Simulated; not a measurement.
# C₂H₇BClNSi: inputs that go wrong

Aim: try 3 inputs for C₂H₇BClNSi as typed, read how each ends, and find what has to change.

Computed with an electronic-structure code, Gaussian basis. Level: the settings change from run to run.

## (1) The relaxed structure

The geometry comes from an earlier relaxation with PBE0-D4 in a triple-zeta def2 set; it is a stationary point, not always the lowest conformer.

SMILES `BN(C=C)[SiH2]Cl`, 13 atoms, charge 0, spin multiplicity 1.

Atoms are counted from 1 here; the program's logs count them from 0.

Bond lengths: B1–N2 1.411 Å, B1–H7 1.196 Å, B1–H8 1.194 Å, N2–C3 1.409 Å, N2–Si5 1.751 Å, C3–C4 1.327 Å, C3–H9 1.085 Å, C4–H10 1.081 Å, C4–H11 1.084 Å, Si5–Cl6 2.052 Å, Si5–H12 1.472 Å, Si5–H13 1.478 Å. Angles: N2–B1–H7 118.8°, N2–B1–H8 119.2°, H7–B1–H8 121.9°, B1–N2–C3 120.1°, B1–N2–Si5 119.4°, C3–N2–Si5 120.5°, N2–C3–C4 126.4°, N2–C3–H9 113.1°, C4–C3–H9 120.6°, C3–C4–H10 119.5°, C3–C4–H11 123.4°, H10–C4–H11 117.1°, N2–Si5–Cl6 111.1°, N2–Si5–H12 107.9°, N2–Si5–H13 109.5°, Cl6–Si5–H12 108.2°, Cl6–Si5–H13 107.2°, H12–Si5–H13 112.9°.

Geometry (Å):

```xyz
13

B    -1.3024    0.8167   -1.1925
N    -0.3864    0.2223   -0.2996
C    -0.1573   -1.1668   -0.3445
C     0.7521   -1.8376    0.3516
Si    0.4313    1.2204    0.8837
Cl    2.4267    1.4066    0.4419
H    -1.8851    0.1194   -1.9704
H    -1.4773    1.9969   -1.1486
H    -0.8160   -1.6842   -1.0347
H     0.8256   -2.9104    0.2367
H     1.4500   -1.3657    1.0331
H    -0.1765    2.5610    0.8422
H     0.3356    0.5870    2.2158
```

## (2) Attempt 1

Contents of in.yaml:

```yaml
crystal:
  periodic: [false, false, false]
  atoms:
    - {symbol: B, position_ang: [-0.911674, 0.490001, -0.834763]}
    - {symbol: N, position_ang: [-0.270451, 0.155630, -0.209695]}
    - {symbol: C, position_ang: [-0.094366, -0.700052, -0.206686]}
    - {symbol: C, position_ang: [0.526486, -1.286353, 0.210954]}
    - {symbol: Si, position_ang: [0.258761, 0.854285, 0.530214]}
    - {symbol: Cl, position_ang: [1.698721, 0.984590, 0.265114]}
    - {symbol: H, position_ang: [-1.131081, 0.071640, -1.182225]}
    - {symbol: H, position_ang: [-1.034126, 1.397836, -0.803989]}
    - {symbol: H, position_ang: [-0.489610, -1.178961, -0.620841]}
    - {symbol: H, position_ang: [0.495358, -1.746225, 0.142012]}
    - {symbol: H, position_ang: [0.869983, -0.819399, 0.619873]}
    - {symbol: H, position_ang: [-0.105887, 1.792665, 0.505325]}
    - {symbol: H, position_ang: [0.234905, 0.352171, 1.551040]}
basis:
  gaussian: {orbitals: def2-mTZVPP}
hamiltonian: {xc: {name: B97}}
output: {forces: true}
```

Launch:

```bash
> dft run in.yaml --threads 4 --pin off --events-out ev --progress --plain --max-ram 11315MiB
```

Standard output, cut to the lines that bear on the results:

```text
Functional definition: B97
  name "B97"
  cite "Becke, J. Chem. Phys. 107, 8554 (1997) doi:10.1063/1.475007"
[...]
      + integral(e_c_pw_opposite_spin*poly(b97_u_opposite, cos0, cos1, cos2))
1551 factors; integrals over basis functions are off by at most 6.1e-4 eV
[...]
mean field -24619.53680199 eV, -904.7512897518 hartree, gradient 1.7e-5 eV, S^2 0.000000; 0 other end points of the search recorded, 0 dependent functions left out
[...]
reference -24619.53683107 eV, -904.7512908205 hartree; 31, 31 occupied and 139, 139 virtual orbitals, 1551 factors
Total energy: -24619.53683107 eV, -904.7512908205 hartree
Atom 0 at    -0.911674     0.490001    -0.834763 Å, force   -12.005569    79.107521     6.291578 eV/Å
Atom 1 at    -0.270451     0.155630    -0.209695 Å, force   -15.726754    40.030084    -6.428326 eV/Å
Atom 2 at    -0.094366    -0.700052    -0.206686 Å, force    -6.698696   -60.662542   -15.596381 eV/Å
Atom 3 at     0.526486    -1.286353     0.210954 Å, force    40.480951   128.166630    39.464818 eV/Å
Atom 4 at     0.258761     0.854285     0.530214 Å, force     4.135552    31.510393    50.474025 eV/Å
Atom 5 at     1.698721     0.984590     0.265114 Å, force    49.863678     6.525778    -8.857810 eV/Å
Atom 6 at    -1.131081     0.071640    -1.182225 Å, force   -36.895247   -61.512309   -55.904589 eV/Å
Atom 7 at    -1.034126     1.397836    -0.803989 Å, force    -3.806462    13.164001    -1.801113 eV/Å
Atom 8 at    -0.489610    -1.178961    -0.620841 Å, force   -20.711340   -21.154931   -20.924274 eV/Å
Atom 9 at     0.495358    -1.746225     0.142012 Å, force   -10.566012  -196.521704   -27.617115 eV/Å
Atom 10 at     0.869983    -0.819399     0.619873 Å, force    24.243040    20.672323    25.974250 eV/Å
Atom 11 at    -0.105887     1.792665     0.505325 Å, force   -10.586151    26.229433     0.986467 eV/Å
Atom 12 at     0.234905     0.352171     1.551040 Å, force    -1.726990    -5.554677    13.938470 eV/Å
Dipole moment:     0.052958    -0.106947     0.003588 e Å
```

Run time: 4.7 s. Hardware: 4 threads of Intel Xeon Platinum 8488C, shared host.

**Diagnosis.** It ended without an error, which proves nothing about the input. The geometry is squeezed well below its size. The shortest distance is 0.47 Å (C4–H10), against 1.08 Å in the relaxed molecule. Its energy is no property of the relaxed molecule. Cure: use the relaxed coordinates.

## (3) Attempt 2

Contents of in.yaml:

```yaml
crystal:
  periodic: [false, false, false]
  atoms:
    - {symbol: B, position_ang: [-1.183733, 0.987015, -1.343853]}
    - {symbol: N, position_ang: [-0.493599, 0.240835, -0.486757]}
    - {symbol: C, position_ang: [0.019185, -1.376708, -0.170990]}
    - {symbol: C, position_ang: [0.529038, -1.528596, 0.540520]}
    - {symbol: Si, position_ang: [0.405600, 1.423148, 0.829558]}
    - {symbol: Cl, position_ang: [2.446234, 1.468573, 0.543549]}
    - {symbol: H, position_ang: [-2.096637, -0.031971, -1.974943]}
    - {symbol: H, position_ang: [-1.361228, 1.973976, -1.440237]}
    - {symbol: H, position_ang: [-0.850660, -1.838102, -1.033888]}
    - {symbol: H, position_ang: [0.747160, -2.772410, -0.030716]}
    - {symbol: H, position_ang: [1.319211, -1.197521, 1.257186]}
    - {symbol: H, position_ang: [-0.018723, 2.569314, 1.009532]}
    - {symbol: H, position_ang: [0.404059, 0.684954, 2.237283]}
basis:
  gaussian: {orbitals: aug-pcseg-2, final_grid: {core_spheres: 20, valence_spheres: 16, degree: 47}, point_charges: [{charge: 1.00, position_ang: [6.936, -0.836, 0.239]}]}
magnetization: {spin_polarized: true, initial_magnetization: 3}
hamiltonian: {xc: {name: r2SCAN}}
scf: {lower_state_search: full}
output: {forces: true}
```

The command is unchanged.

Standard output:

```text
Error: a molecule whose nuclei and cores have a total charge of 62 cannot have a net charge of 0 together with 3 unpaired electrons
```

It took 0.05 s on 4 threads of Intel Xeon Platinum 8488C, shared host.

Diagnosis: Refused before any calculation. The number of unpaired electrons doesn't fit the electron count. Its coordinates are also moved off the relaxed structure (shortest distance 0.89 Å, against 1.08 Å), and have to be restored too. 

## (4) Attempt 3

Contents of in.yaml:

```yaml
crystal:
  periodic: [false, false, false]
  atoms:
    - {symbol: B, position_ang: [-1.302392, 0.816668, -1.192519]}
    - {symbol: N, position_ang: [-0.386359, 0.222328, -0.299564]}
    - {symbol: C, position_ang: [-0.157277, -1.166754, -0.344477]}
    - {symbol: C, position_ang: [0.752123, -1.837647, 0.351590]}
    - {symbol: Si, position_ang: [0.431268, 1.220407, 0.883690]}
    - {symbol: Cl, position_ang: [2.426745, 1.406558, 0.441857]}
    - {symbol: H, position_ang: [-1.885136, 0.119401, -1.970375]}
    - {symbol: H, position_ang: [-1.477323, 1.996908, -1.148556]}
    - {symbol: H, position_ang: [-0.816017, -1.684229, -1.034735]}
    - {symbol: H, position_ang: [0.825596, -2.910375, 0.236686]}
    - {symbol: H, position_ang: [1.449971, -1.365666, 1.033122]}
    - {symbol: H, position_ang: [-0.176479, 2.560950, 0.842209]}
    - {symbol: H, position_ang: [0.335579, 0.586951, 2.215771]}
basis:
  gaussian: {orbitals: 6-31G}
total_charge: 1
magnetization: {spin_polarized: true, initial_magnetization: 2}
hamiltonian: {xc: {name: B2GP-PLYP}}
output: {forces: true}
```

Same command.

Standard output:

```text
Error: a molecule whose nuclei and cores have a total charge of 62 cannot have a net charge of 1 together with 2 unpaired electrons
```

It took 0.05 s on 4 threads of Intel Xeon Platinum 8488C, shared host.

**Diagnosis.** The program refused the input. The number of unpaired electrons doesn't fit the electron count. 

## (5) How the tries ended

| attempt | level | ended | cause | time |
| --- | --- | --- | --- | --- |
| 1 | B97/def2-mTZVPP | converged | the geometry is squeezed well below its size | 4.7 s |
| 2 | r2SCAN/aug-pcseg-2 | refused | the number of unpaired electrons doesn't fit the electron count | 0.05 s |
| 3 | B2GP-PLYP/6-31G | refused | the number of unpaired electrons doesn't fit the electron count | 0.05 s |

In words: 1 converged, 2 refused. A refusal costs next to no computing time. The dangerous case is the input that converges on a wrong geometry, charge, spin, basis or grid: often only a look at the input shows it.
